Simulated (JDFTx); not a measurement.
## Si2N3 in JDFTx: the effect of dispersion

Si2N3:

```
Si N
1.0
     4.61950   -2.76664    0.00000
     4.61950    2.76664    0.00000
     0.00000    0.00000    4.94681
Si N
4 6
Direct
  0.32985 0.02396 0.50713
  0.97528 0.66938 0.50713
  0.66837 0.97628 0.00713
  0.02295 0.33086 0.00713
  0.34154 0.10393 0.16719
  0.89530 0.65769 0.16719
  0.65669 0.89630 0.66719
  0.10293 0.34254 0.66719
  0.77640 0.22283 0.02536
  0.23070 0.77622 0.51737
```

The cell comes from a database or a generator and needn't be the stable form of this composition.

Alike in all runs:

```yaml
Program: JDFTx 1.7.0 (patched build)
Task: single point
Functional: PBE
Potentials_or_basis: PseudoDojo-SR-PBE-0.5-standard with smoothed tails
Cutoff: 1143 eV
Density_cutoff: 9143 eV
k_mesh: 3 × 3 × 3
Occupations: fermi-dirac, width 0.05 eV
Spin: no spin polarisation
```

```tsv
dispersion	pressure (GPa)
none	-0.8
D2	-2.3
D3	-2.3
D3(BJ)	?
```

**Question.** What does the run with dispersion D3(BJ) give?

**Answer.** Pressure -3.4 GPa.

Caveats: all runs use coarse meshes; pairwise dispersion overbinds metals, which lowers pressure and volume (some runs).

Wall time of the runs with 10 atoms in the input: PBE+D2 single point, 7.8 min; PBE single point, 7.8 min; PBE+D3 single point, 7.8 min; PBE+D3(BJ) single point, 7.8 min. They ran on one thread of Arm Neoverse V1. Launch command: `jdftx -c 1 -i Si2N3.in -o Si2N3.out`. This isn't a like-for-like benchmark. The hosts were shared with other jobs.
